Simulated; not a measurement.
# Ti8C5: one candidate structure, part 2 of 3

Aim: relax Ti8C5 from this start, structure listed in a database for this formula (R-3m, No. 166), and see where it ends.

DFT r2SCAN, scalar-relativistic, plane waves, PAW. The steps go on from the part before.

### Step 3. The relaxation

Input file input.yaml:

```yaml
crystal:
  lattice:
    - [3.0642021115, 1.7691179139, 4.9465676717]
    - [-3.0642021115, 1.7691179139, 4.9465676717]
    - [0.0, -3.5382358279, 4.9465676717]
  atoms:
    - { symbol: Ti, position: [0.24968831, 0.76317164, 0.24968831] }
    - { symbol: Ti, position: [0.24968831, 0.24968831, 0.76317164] }
    - { symbol: Ti, position: [0.76317164, 0.24968831, 0.24968831] }
    - { symbol: Ti, position: [0.23682836, 0.75031169, 0.75031169] }
    - { symbol: Ti, position: [0.75031169, 0.23682836, 0.75031169] }
    - { symbol: Ti, position: [0.75031169, 0.75031169, 0.23682836] }
    - { symbol: Ti, position: [0.24458575, 0.24458575, 0.24458575] }
    - { symbol: Ti, position: [0.75541425, 0.75541425, 0.75541425] }
    - { symbol: C, position: [0.0, 0.0, 0.5] }
    - { symbol: C, position: [0.5, 0.0, 0.0] }
    - { symbol: C, position: [0.0, 0.5, 0.0] }
    - { symbol: C, position: [0.5, 0.5, 0.5] }
    - { symbol: C, position: [0.0, 0.0, 0.0] }
basis:
  ecutwfc: 500
kpoints:
  mp_grid: { grid: [6, 6, 6] }
hamiltonian:
  xc: r2scan
scf:
  occupations: { method: gaussian, width: 0.1 }
output:
  forces: true
  stress: true
  eigenvalues: true
relax:
  adjacent_minimum: "off"
  f_tol: 0.01
  max_steps: 80
  cell: { stress_tol: 0.05 }
```

Started as:

```console
> dft run input.yaml --threads 1 --pin off --max-ram 2560MiB --backend cpu --events-out ev --progress --plain --runs-dir out
```

Standard output:

```text
Warning: RAYON_NUM_THREADS=1 ignored (pool sized by the plan → 1); use --threads N
Engine: dft, x86_64-unknown-linux-gnu
Pseudopotentials: kind: paw
Pseudopotential: Ti, paw, valence charge 12, recommended cutoff 500 eV (meta_gga), Ti.paw
Pseudopotential: C, paw, valence charge 4, recommended cutoff 500 eV (meta_gga), C.paw
Functional definition: r2SCAN
  parameter k0 = 0.174
  parameter k1 = 0.065
  parameter a1 = 4.9479
  exchange = r2scan_x(k0 = k0, k1 = k1, a1 = a1)
  correlation = r2scan_c
Crystal: 13 atoms, lattice volume = 160.890 Å³
Basis set: ecut = 500 eV, 4063 PW (Γ), exchange–correlation on 180×180×180 points (64 copies of the dense FFT grid, shifted against one another)
Bands: 71, of which v1, the nominal top of the filled ones, is band 58 counted from 1 (57 counted from 0)
Symmetry: 12 space group operations
Space group: R-3m (ITA 166), of the structure as read, at distance tolerance 5.4e-5 Å
k-points: 32 of 216
Non-local potential: Ti, projectors of the file, l = 0: 3, l = 1: 2, l = 2: 3, l = 3: 1
Non-local potential: C, projectors of the file, l = 0: 2, l = 1: 2, l = 2: 1
PAW form: soft (Blöchl's): semilocal exchange-correlation on the pseudo side does not see the compensation charge
PAW frozen core: Ti, regenerated for the run's functional (the file was generated under x = pbe(κ = 0.804, μ = 0.2195149727645171), c = pbe(β = 0.06672455060314922))
PAW frozen core: C, regenerated for the run's functional (the file was generated under x = pbe(κ = 0.804, μ = 0.2195149727645171), c = pbe(β = 0.06672455060314922))
PAW one-centre angular grid: Ti, 590 points (default); XC on 160 Gauss nodes
PAW one-centre angular grid: C, 302 points (default); XC on 239 of its mesh's 2573 points in the sphere
Initial density: superposition of atomic densities (neutral atoms: chi_scale 0, normalization atom), corrected by the library's trained network
Initial wavefunctions: pseudopotential atomic-orbital guess
Functional: x = r2scan, c = r2scan; τ floored in thin density (d = 2e-4 eV/Å³)
SCF iter   1: F=—  HF=-21304.230078 eV  |F-HF|=—  |Δ(HF+E_count)|=         —  Δρ=1.70e-2  dr2=4.92e-1  dr2_τ=7.87e-1  ethr=1.77e-3  ⟨swp⟩=5.5  Hψ=8942  notcnv=0
preconditioner: auto → Kerker (q_TF=auto, 2.584 Å⁻¹)  [metal: Δε(μ)=0.080 eV  Ē_g=6.105 eV  σ=0.100 eV  W_gap=0.42  n_scr=58 (ndim 8)  ℏωp=21.1 eV  f_vac=0.000  D(μ)=3.86/eV (n_scr^D=26)]
SCF iter   2: F=—  HF=-21304.450005 eV  |F-HF|=—  |Δ(HF+E_count)|=   2.20e-1  Δρ=5.25e-3  dr2=2.80e-2  dr2_τ=8.37e-3  ethr=4.24e-4  ⟨swp⟩=3.1  Hψ=4713  notcnv=0  defer=177
SCF iter   3: F=—  HF=-21304.455344 eV  |F-HF|=—  |Δ(HF+E_count)|=   5.34e-3  Δρ=2.80e-3  dr2=7.23e-3  dr2_τ=6.25e-4  ethr=2.41e-5  ⟨swp⟩=2.0  Hψ=2764  notcnv=0  defer=177
SCF iter   4: F=—  HF=-21304.460020 eV  |F-HF|=—  |Δ(HF+E_count)|=   4.68e-3  Δρ=1.85e-3  dr2=7.57e-3  dr2_τ=4.85e-4  ethr=6.24e-6  ⟨swp⟩=2.0  Hψ=3044  notcnv=0  defer=177
SCF iter   5: F=—  HF=-21304.459592 eV  |F-HF|=—  |Δ(HF+E_count)|=   4.28e-4  Δρ=3.99e-4  dr2=3.33e-4  dr2_τ=1.27e-5  ethr=6.24e-6  ⟨swp⟩=2.0  Hψ=2691  notcnv=0  defer=177
SCF iter   6: F=—  HF=-21304.459648 eV  |F-HF|=—  |Δ(HF+E_count)|=   5.54e-5  Δρ=1.16e-4  dr2=3.76e-5  dr2_τ=3.13e-6  ethr=2.87e-7  ⟨swp⟩=2.0  Hψ=2929  notcnv=0  defer=177
SCF iter   7: F=—  HF=-21304.459526 eV  |F-HF|=—  |Δ(HF+E_count)|=   1.22e-4  Δρ=5.75e-5  dr2=1.02e-5  dr2_τ=2.66e-7  ethr=3.24e-8  ⟨swp⟩=2.0  Hψ=2945  notcnv=0  defer=177
SCF iter   8: F=—  HF=-21304.459526 eV  |F-HF|=—  |Δ(HF+E_count)|=   2.77e-7  Δρ=1.05e-5  dr2=3.33e-7  dr2_τ=1.48e-8  ethr=8.78e-9  ⟨swp⟩=2.0  Hψ=2917  notcnv=0  defer=177
SCF iter   9: F=-21304.459526 eV  HF=-21304.459526 eV  |F-HF|=1.31e-9  |Δ(HF+E_count)|=   1.37e-8  Δρ=3.14e-6  dr2=1.35e-8  dr2_τ=1.15e-9  ethr=8.62e-11  ⟨swp⟩=11.2  Hψ=9033  notcnv=0
SCF 1 converged in 9 iterations: F = -21304.459526 eV  dr2 = 1.35e-8
relax step   1: F+E_penalty+E_count = -21304.45952561 eV  Δ(F+E_penalty+E_count) = +0.000e0 eV  max|allowed force component| = 1.308e-1 eV/Å  Δτ_max = 0.0000 Å  P = -0.646 GPa  Ω = 160.890 Å³  (9 SCF iters, dr2 threshold 1.00e-7 eV, accepted)
Crystal: 13 atoms, lattice volume = 160.971 Å³
Initial density: handed on by an earlier stage of this run
Initial wavefunctions: those handed on with the density
iter 1 solved again at ethr=6.86e-6 eV; its pass at ethr=3.10e-3 eV (dr2=7.95e-3 eV) is discarded
SCF iter   1: F=—  HF=-21304.449605 eV  |F-HF|=—  |Δ(HF+E_count)|=         —  Δρ=1.29e-3  dr2=5.40e-3  dr2_τ=2.19e-2  ethr=6.86e-6  ⟨swp⟩=2.0  Hψ=9777  notcnv=0
preconditioner: auto → Kerker (q_TF=auto, 2.583 Å⁻¹)  [metal: Δε(μ)=0.077 eV  Ē_g=5.957 eV  σ=0.100 eV  W_gap=0.41  n_scr=58 (ndim 8)  ℏωp=21.1 eV  f_vac=0.000  D(μ)=4.02/eV (n_scr^D=26)]
SCF iter   2: F=—  HF=-21304.461222 eV  |F-HF|=—  |Δ(HF+E_count)|=   1.16e-2  Δρ=6.39e-4  dr2=1.64e-3  dr2_τ=2.75e-5  ethr=4.66e-6  ⟨swp⟩=2.0  Hψ=3878  notcnv=0
SCF iter   3: F=—  HF=-21304.461009 eV  |F-HF|=—  |Δ(HF+E_count)|=   2.13e-4  Δρ=5.20e-4  dr2=6.91e-4  dr2_τ=4.05e-5  ethr=1.41e-6  ⟨swp⟩=2.0  Hψ=3093  notcnv=0
SCF iter   4: F=—  HF=-21304.460807 eV  |F-HF|=—  |Δ(HF+E_count)|=   2.02e-4  Δρ=1.76e-4  dr2=1.16e-4  dr2_τ=1.45e-6  ethr=5.96e-7  ⟨swp⟩=2.0  Hψ=2736  notcnv=0
SCF iter   5: F=—  HF=-21304.460786 eV  |F-HF|=—  |Δ(HF+E_count)|=   2.13e-5  Δρ=8.31e-5  dr2=2.84e-5  dr2_τ=2.58e-6  ethr=9.97e-8  ⟨swp⟩=2.0  Hψ=3106  notcnv=0
SCF iter   6: F=-21304.460781 eV  HF=-21304.460781 eV  |F-HF|=1.50e-7  |Δ(HF+E_count)|=   4.81e-6  Δρ=2.72e-5  dr2=1.18e-6  dr2_τ=1.24e-7  ethr=1.12e-9  ⟨swp⟩=5.9  Hψ=9796  notcnv=0
SCF 2 converged in 6 iterations: F = -21304.460781 eV  dr2 = 1.18e-6
relax step   2: F+E_penalty+E_count = -21304.46078112 eV  Δ(F+E_penalty+E_count) = -1.256e-3 eV  max|allowed force component| = 3.321e-2 eV/Å  Δτ_max = 0.0088 Å  P = -0.233 GPa  Ω = 160.971 Å³  energy of the carried Pulay correction = -4.444e-5 eV  (6 SCF iters, dr2 threshold 1.30e-6 eV, accepted)
Crystal: 13 atoms, lattice volume = 160.673 Å³
iter 1 solved again at ethr=5.44e-7 eV; its pass at ethr=3.10e-3 eV (dr2=6.31e-4 eV) is discarded
SCF iter   1: F=—  HF=-21304.459502 eV  |F-HF|=—  |Δ(HF+E_count)|=         —  Δρ=4.74e-4  dr2=4.85e-4  dr2_τ=3.62e-3  ethr=5.44e-7  ⟨swp⟩=2.0  Hψ=10891  notcnv=0
preconditioner: auto → Kerker (q_TF=auto, 2.584 Å⁻¹)  [metal: Δε(μ)=0.086 eV  Ē_g=5.951 eV  σ=0.100 eV  W_gap=0.44  n_scr=58 (ndim 8)  ℏωp=21.1 eV  f_vac=0.000  D(μ)=3.99/eV (n_scr^D=26)]
SCF iter   2: F=—  HF=-21304.462029 eV  |F-HF|=—  |Δ(HF+E_count)|=   2.53e-3  Δρ=2.16e-4  dr2=1.24e-4  dr2_τ=3.53e-6  ethr=4.18e-7  ⟨swp⟩=2.0  Hψ=4131  notcnv=0
SCF iter   3: F=—  HF=-21304.462019 eV  |F-HF|=—  |Δ(HF+E_count)|=   9.14e-6  Δρ=1.42e-4  dr2=5.24e-5  dr2_τ=3.66e-6  ethr=1.07e-7  ⟨swp⟩=2.0  Hψ=3074  notcnv=0
SCF iter   4: F=—  HF=-21304.462015 eV  |F-HF|=—  |Δ(HF+E_count)|=   4.88e-6  Δρ=5.37e-5  dr2=1.07e-5  dr2_τ=2.63e-7  ethr=4.51e-8  ⟨swp⟩=2.0  Hψ=2718  notcnv=0
SCF iter   5: F=—  HF=-21304.462013 eV  |F-HF|=—  |Δ(HF+E_count)|=   1.37e-6  Δρ=2.09e-5  dr2=2.24e-6  dr2_τ=1.16e-7  ethr=9.26e-9  ⟨swp⟩=2.0  Hψ=2629  notcnv=0
SCF iter   6: F=-21304.462013 eV  HF=-21304.462013 eV  |F-HF|=3.18e-9  |Δ(HF+E_count)|=   4.04e-7  Δρ=9.97e-6  dr2=1.29e-7  dr2_τ=7.43e-9  ethr=7.96e-10  ⟨swp⟩=6.5  Hψ=8644  notcnv=0
SCF 3 converged in 6 iterations: F = -21304.462013 eV  dr2 = 1.29e-7
relax step   3: F+E_penalty+E_count = -21304.46201276 eV  Δ(F+E_penalty+E_count) = -1.232e-3 eV  max|allowed force component| = 3.690e-3 eV/Å  Δτ_max = 0.0032 Å  P = -0.053 GPa  Ω = 160.673 Å³  energy of the carried Pulay correction = +1.195e-4 eV  (6 SCF iters, dr2 threshold 9.24e-7 eV, accepted)
Crystal: 13 atoms, lattice volume = 160.631 Å³
iter 1 solved again at ethr=1.65e-8 eV; its pass at ethr=3.10e-3 eV (dr2=1.91e-5 eV) is discarded
SCF iter   1: F=—  HF=-21304.462148 eV  |F-HF|=—  |Δ(HF+E_count)|=         —  Δρ=7.54e-5  dr2=1.39e-5  dr2_τ=4.56e-5  ethr=1.65e-8  ⟨swp⟩=2.0  Hψ=9440  notcnv=0
preconditioner: auto → Kerker (q_TF=auto, 2.584 Å⁻¹)  [metal: Δε(μ)=0.085 eV  Ē_g=5.952 eV  σ=0.100 eV  W_gap=0.44  n_scr=58 (ndim 8)  ℏωp=21.1 eV  f_vac=0.000  D(μ)=3.97/eV (n_scr^D=26)]
SCF iter   2: F=—  HF=-21304.462174 eV  |F-HF|=—  |Δ(HF+E_count)|=   2.63e-5  Δρ=3.36e-5  dr2=2.94e-6  dr2_τ=2.00e-7  ethr=1.19e-8  ⟨swp⟩=2.0  Hψ=3873  notcnv=0
SCF iter   3: F=—  HF=-21304.462044 eV  |F-HF|=—  |Δ(HF+E_count)|=   1.30e-4  Δρ=1.87e-5  dr2=8.92e-7  dr2_τ=6.58e-8  ethr=2.54e-9  ⟨swp⟩=2.0  Hψ=2938  notcnv=0
SCF iter   4: F=—  HF=-21304.462044 eV  |F-HF|=—  |Δ(HF+E_count)|=   4.75e-8  Δρ=8.06e-6  dr2=1.58e-7  dr2_τ=6.66e-9  ethr=7.69e-10  ⟨swp⟩=2.0  Hψ=2795  notcnv=0
SCF iter   5: F=—  HF=-21304.462044 eV  |F-HF|=—  |Δ(HF+E_count)|=   4.47e-9  Δρ=2.79e-6  dr2=3.27e-8  dr2_τ=1.35e-9  ethr=1.36e-10  ⟨swp⟩=2.1  Hψ=2962  notcnv=0
SCF iter   6: F=-21304.462044 eV  HF=-21304.462044 eV  |F-HF|=1.60e-10  |Δ(HF+E_count)|=   2.66e-9  Δρ=1.05e-6  dr2=1.82e-9  dr2_τ=1.24e-10  ethr=8.86e-12  ⟨swp⟩=4.1  Hψ=6988  notcnv=0
SCF 4 converged in 6 iterations: F = -21304.462044 eV  dr2 = 1.82e-9
relax step   4: F+E_penalty+E_count = -21304.46204403 eV  Δ(F+E_penalty+E_count) = -3.128e-5 eV  max|allowed force component| = 2.691e-3 eV/Å  Δτ_max = 0.0003 Å  P = -0.002 GPa  Ω = 160.631 Å³  energy of the carried Pulay correction = +1.425e-4 eV  (6 SCF iters, dr2 threshold 1.03e-8 eV, accepted)
Initial wavefunctions: pseudopotential atomic-orbital guess (no wavefunctions were taken with the density)
iter 1 solved again at ethr=2.54e-7 eV; its pass at ethr=3.10e-3 eV (dr2=2.95e-4 eV) is discarded
SCF iter   1: F=—  HF=-21304.462003 eV  |F-HF|=—  |Δ(HF+E_count)|=         —  Δρ=6.21e-6  dr2=8.62e-9  dr2_τ=7.04e-8  ethr=2.54e-7  ⟨swp⟩=3.2  Hψ=14056  notcnv=0
eigensolver tolerance schedule: the retry pair's looser diagonalisation over-reported the residual by 34172.61 of it (diagonalisation noise at an unbounded share of the residual, at the tolerance the schedule requests for it); recorded, not acted on — ethr = c·dr2/N_el stays at c = 1.0e-1
SCF iter   2: F=—  HF=-21304.461881 eV  |F-HF|=—  |Δ(HF+E_count)|=   1.22e-4  Δρ=3.44e-6  dr2=4.14e-9  dr2_τ=3.40e-9  ethr=7.43e-12  ⟨swp⟩=3.2  Hψ=4927  notcnv=0
SCF iter   3: F=—  HF=-21304.461881 eV  |F-HF|=—  |Δ(HF+E_count)|=   5.60e-9  Δρ=1.36e-6  dr2=2.25e-9  dr2_τ=4.33e-10  ethr=3.57e-12  ⟨swp⟩=2.0  Hψ=3064  notcnv=0
SCF iter   4: F=—  HF=-21304.461881 eV  |F-HF|=—  |Δ(HF+E_count)|=  5.24e-10  Δρ=2.23e-7  dr2=1.69e-10  dr2_τ=1.22e-11  ethr=1.94e-12  ⟨swp⟩=2.0  Hψ=2800  notcnv=0
SCF iter   5: F=-21304.461881 eV  HF=-21304.461881 eV  |F-HF|=2.18e-11  |Δ(HF+E_count)|=  2.18e-11  Δρ=1.43e-7  dr2=4.88e-11  dr2_τ=5.21e-12  ethr=1.00e-12  ⟨swp⟩=6.6  Hψ=7959  notcnv=0
SCF 5 converged in 5 iterations: F = -21304.461881 eV  dr2 = 4.88e-11
relax step   5: F+E_penalty+E_count = -21304.46188148 eV  Δ(F+E_penalty+E_count) = +1.626e-4 eV  max|allowed force component| = 2.694e-3 eV/Å  Δτ_max = 0.0000 Å  P = -0.003 GPa  Ω = 160.631 Å³  stress off target by 8.93e-3 GPa  SCF on the basis re-selected at this cell (its energy is not comparable with the rows above)  (5 SCF iters)
basis re-selected at this cell: Δ(F+E_penalty+E_count) = +1.626e-4 eV, ΔP = -0.000 GPa vs the last step (what re-selecting the basis moved, of the pressure what is left beyond the Pulay correction that the steps carried, after the strain that the cell walked since its last selection, with what the two solves' SCF thresholds leave and, on support functions, any second-order correction that the steps lacked; it is no measure of the basis error at this ecutwfc). This SCF's stress stands 8.93e-3 GPa from its target on what of the cell is left free (relax.cell.stress_tol is 5.00e-2 GPa) and its largest allowed force component is 2.69e-3 eV/Å (relax.f_tol is 1.00e-2 eV/Å): within both
SCF converged after 5 iterations
Free energy (F): -21304.461881 eV
Harris-Foulkes:  -21304.461881 eV  (|F-HF|=2.18e-11)
Internal energy: -21304.442013 eV  (E = F + TS)
E sigma→0 (E₀):  -21304.451947 eV
Entropy (-TS):   -0.019868 eV (-1.528 meV/atom)
Fermi energy:    13.498307 eV
--- Per-component energies (eV) ---
  E_band       = -1241.886335
  E_kinetic    = 2632.992909
  E_local      = -7030.946573  (includes V_loc(G=0)·N_el)
  E_nonlocal   = 176.191729
  E_hartree    = 2877.395168
  E_xc         = -990.115484
  E_vxc        = -1402.501098  (∫ρ·V_xc dr)
  E_paw        = -8950.665240  (= ΣΔE_a)
  E_vpaw       = -1462.612659  (= ΣTr[D̂ρ^β])
  E_aug_tail   = 0.000760  (compensation charges beyond the density's cutoff)
  E_vtau       = 90.197927  (kinetic-family band-sum trace: ∫τ·v_τ [+ j·A + Jᵃ·Aᵃ] dr)
  E_ewald      = -10017.143756
  E_core_change = -2.151526  (= ΣΔE_core)
  E_smearing   = -0.019868  (= −TS)
  E_closure    = 0.000000  (closes the sum)
  Σ components = -21304.461881   (vs F -21304.461881, Δ=0.00e0)
--- Forces (eV/Å), atoms counted from 1 ---
  atom   1  Ti    -0.00115624     0.00066755    -0.00052092
  atom   2  Ti    -0.00000000    -0.00133511    -0.00052092
  atom   3  Ti     0.00115624     0.00066755    -0.00052092
  atom   4  Ti    -0.00115624    -0.00066755     0.00052092
  atom   5  Ti     0.00115624    -0.00066755     0.00052092
  atom   6  Ti     0.00000000     0.00133511     0.00052092
  atom   7  Ti     0.00000000    -0.00000000     0.00269358
  atom   8  Ti    -0.00000000     0.00000000    -0.00269358
  atom   9  C      0.00000000     0.00000000    -0.00000000
  atom  10  C     -0.00000000     0.00000000     0.00000000
  atom  11  C      0.00000000     0.00000000     0.00000000
  atom  12  C     -0.00000000    -0.00000000     0.00000000
  atom  13  C     -0.00000000     0.00000000    -0.00000000
  max |Σ_I F_I| component: 1.65e-17 eV/Å
--- Stress (GPa, compression-positive) ---
       -0.008391       0.000000       0.000000
        0.000000      -0.008391      -0.000000
        0.000000      -0.000000       0.008926
  P = ⅓ Tr σ = -0.0026 GPa (-0.026 kbar)
--- Band table (eV; the first three rows and the last of 32) ---
  k-point 0: bands = ["-45.6148", "-45.5934", "-45.4839", "-45.4516", "-45.4516", "-45.4492", "-45.4241", "-45.4241", "-21.0949", "-21.0481", "-21.0481", "-21.0277", "-20.9991", "-20.9756", "-20.9756", "-20.7137", "-20.7103", "-20.7103", "-20.6651", "-20.6651", "-20.6637", "-20.6287", "-20.6044", "-20.6044", "-20.5491", "-20.5491", "-20.5306", "-20.5049", "-20.5017", "-20.5017", "-20.4916", "-20.4916", "0.9761", "2.6618", "2.8023", "2.8023", "3.8125", "7.8738", "7.9446", "7.9446", "8.2941", "10.0589", "10.0589", "10.3849", "10.6438", "10.6438", "10.8220", "10.8220", "10.8780", "11.5320", "11.9130", "11.9552", "11.9639", "11.9639", "12.3888", "12.3888", "12.6743", "12.6743", "14.3148", "14.3148", "14.5010", "15.4837", "15.4837", "15.6340", "16.0006", "16.0006", "16.4311", "16.4311", "16.5533", "16.5897", "16.6371"]
  k-point 1: bands = ["-45.6122", "-45.5937", "-45.4831", "-45.4549", "-45.4500", "-45.4482", "-45.4257", "-45.4250", "-21.0818", "-21.0356", "-21.0325", "-21.0091", "-20.9777", "-20.9627", "-20.9578", "-20.7301", "-20.7072", "-20.7068", "-20.6723", "-20.6690", "-20.6595", "-20.6317", "-20.6210", "-20.6083", "-20.5583", "-20.5562", "-20.5416", "-20.5301", "-20.5105", "-20.5077", "-20.5029", "-20.4920", "1.1035", "2.6938", "2.7406", "2.8021", "3.6299", "8.0180", "8.1071", "8.1697", "8.4236", "10.0311", "10.0390", "10.4025", "10.4816", "10.5511", "10.6311", "10.7674", "10.8682", "11.4452", "11.6914", "11.9189", "11.9539", "12.1249", "12.3303", "12.7165", "12.7480", "12.7696", "14.1817", "14.3808", "14.5369", "15.1064", "15.2714", "15.4812", "15.6717", "15.7857", "15.9982", "16.3083", "16.4166", "16.5086", "16.5211"]
  k-point 2: bands = ["-45.6061", "-45.5950", "-45.4799", "-45.4636", "-45.4458", "-45.4454", "-45.4300", "-45.4273", "-21.0507", "-21.0152", "-21.0061", "-20.9535", "-20.9369", "-20.9228", "-20.9045", "-20.7800", "-20.7057", "-20.6965", "-20.6894", "-20.6657", "-20.6578", "-20.6494", "-20.6366", "-20.6199", "-20.6149", "-20.5812", "-20.5801", "-20.5685", "-20.5213", "-20.5167", "-20.5088", "-20.4960", "1.4529", "2.4796", "2.8018", "2.8173", "3.2715", "8.3701", "8.5639", "8.5727", "8.9084", "9.8287", "9.8990", "9.9391", "10.2838", "10.3096", "10.4581", "10.9231", "10.9306", "10.9915", "11.4105", "11.6708", "12.1493", "12.3510", "12.4799", "12.8937", "12.9620", "13.2101", "13.8402", "14.4474", "14.4733", "14.6504", "14.9264", "15.2484", "15.3846", "15.4690", "15.4948", "15.9865", "16.1232", "16.1600", "16.2169"]
  k-point 31: bands = ["-45.6049", "-45.5936", "-45.4747", "-45.4684", "-45.4423", "-45.4423", "-45.4335", "-45.4335", "-20.9892", "-20.9892", "-20.9858", "-20.9459", "-20.9181", "-20.9181", "-20.8648", "-20.8061", "-20.6962", "-20.6962", "-20.6944", "-20.6875", "-20.6621", "-20.6621", "-20.6498", "-20.6498", "-20.6297", "-20.6123", "-20.6123", "-20.5652", "-20.5210", "-20.5210", "-20.5047", "-20.5047", "1.5567", "2.6286", "2.8021", "2.8021", "3.0333", "8.1172", "8.6109", "8.6109", "8.8443", "10.1430", "10.1430", "10.2608", "10.2608", "10.4096", "10.5422", "10.9199", "10.9199", "11.0366", "11.2839", "11.2839", "12.4993", "12.5767", "12.5891", "12.5891", "12.7581", "12.7581", "13.7700", "14.4045", "14.4045", "14.9690", "14.9690", "15.3434", "15.5139", "15.5139", "15.5575", "15.7753", "15.7753", "15.8609", "16.3476"]
--- Relaxed structure (4 steps of the walk, 4 accepted, 1 SCFs on fresh bases) ---
  F+E_penalty+E_count = -21304.46188148 eV   max|allowed force component| = 2.694e-3 eV/Å   (the final SCF, on the basis selected at the relaxed cell)
  cell:  # Å, volume = 160.6314 Å³
    - [3.060557328290805, 1.7670135973422985, 4.95038205264267]
    - [-3.060557328290805, 1.7670135973422985, 4.95038205264267]
    - [1.2721409663907138e-34, -3.5340271947346364, 4.95038205262481]
  atoms:
    - { symbol: Ti, position: [0.2497294268573461, 0.7636162243911764, 0.24972942685734595] }
    - { symbol: Ti, position: [0.24972942685734612, 0.24972942685734612, 0.7636162243911762] }
    - { symbol: Ti, position: [0.7636162243911764, 0.2497294268573461, 0.24972942685734595] }
    - { symbol: Ti, position: [0.23638377560882373, 0.750270573142654, 0.7502705731426538] }
    - { symbol: Ti, position: [0.750270573142654, 0.23638377560882373, 0.7502705731426538] }
    - { symbol: Ti, position: [0.750270573142654, 0.750270573142654, 0.23638377560882357] }
    - { symbol: Ti, position: [0.24418645006076362, 0.24418645006076362, 0.24418645006076353] }
    - { symbol: Ti, position: [0.7558135499392366, 0.7558135499392366, 0.7558135499392363] }
    - { symbol: C, position: [0.0, 0.0, 0.49999999999999994] }
    - { symbol: C, position: [0.49999999999999994, 0.0, -2.7755575615628914e-17] }
    - { symbol: C, position: [0.0, 0.49999999999999994, -2.7755575615628914e-17] }
    - { symbol: C, position: [0.5, 0.5, 0.4999999999999999] }
    - { symbol: C, position: [-8.421148659935836e-22, -1.1729146997600473e-20, 1.2571261863639495e-20] }
```

Run time: 6.6 min. Hardware: 1 thread of AMD EPYC 7R43 (Zen 3), shared host; peak memory 1 GiB.

The steps of the relaxation:

```csv
step,energy from step 1 (eV/cell),largest force component (eV/Å),pressure (GPa),volume (Å³)
1,0.0000,0.1308,-0.65,160.89
2,-0.0013,0.0332,-0.23,160.97
3,-0.0025,0.0037,-0.05,160.67
4,-0.0025,0.0027,0.00,160.63
5,-0.0024,0.0027,0.00,160.63
```

Step 1 is the start. Step 5 repeats the geometry before it on a plane-wave basis chosen anew for that cell, so its energy need not be comparable with the rows above.

Lengths and angles in the start's conventional setting:

|  | before | after | change |
| --- | --- | --- | --- |
| a (Å) | 6.128 | 6.121 | -0.1 % |
| b (Å) | 6.128 | 6.121 | -0.1 % |
| c (Å) | 14.840 | 14.851 | +0.1 % |
| volume (Å³/atom) | 12.38 | 12.36 | -0.2 % |
| shortest distance (Å) | 2.104 | 2.101 | -0.2 % |
| space group (0.01 Å) | R-3m | R-3m | same |

The run keeps the 12 symmetry operations of the start, so it could not have lowered the symmetry.

(Part 2 of 3 ends here.)
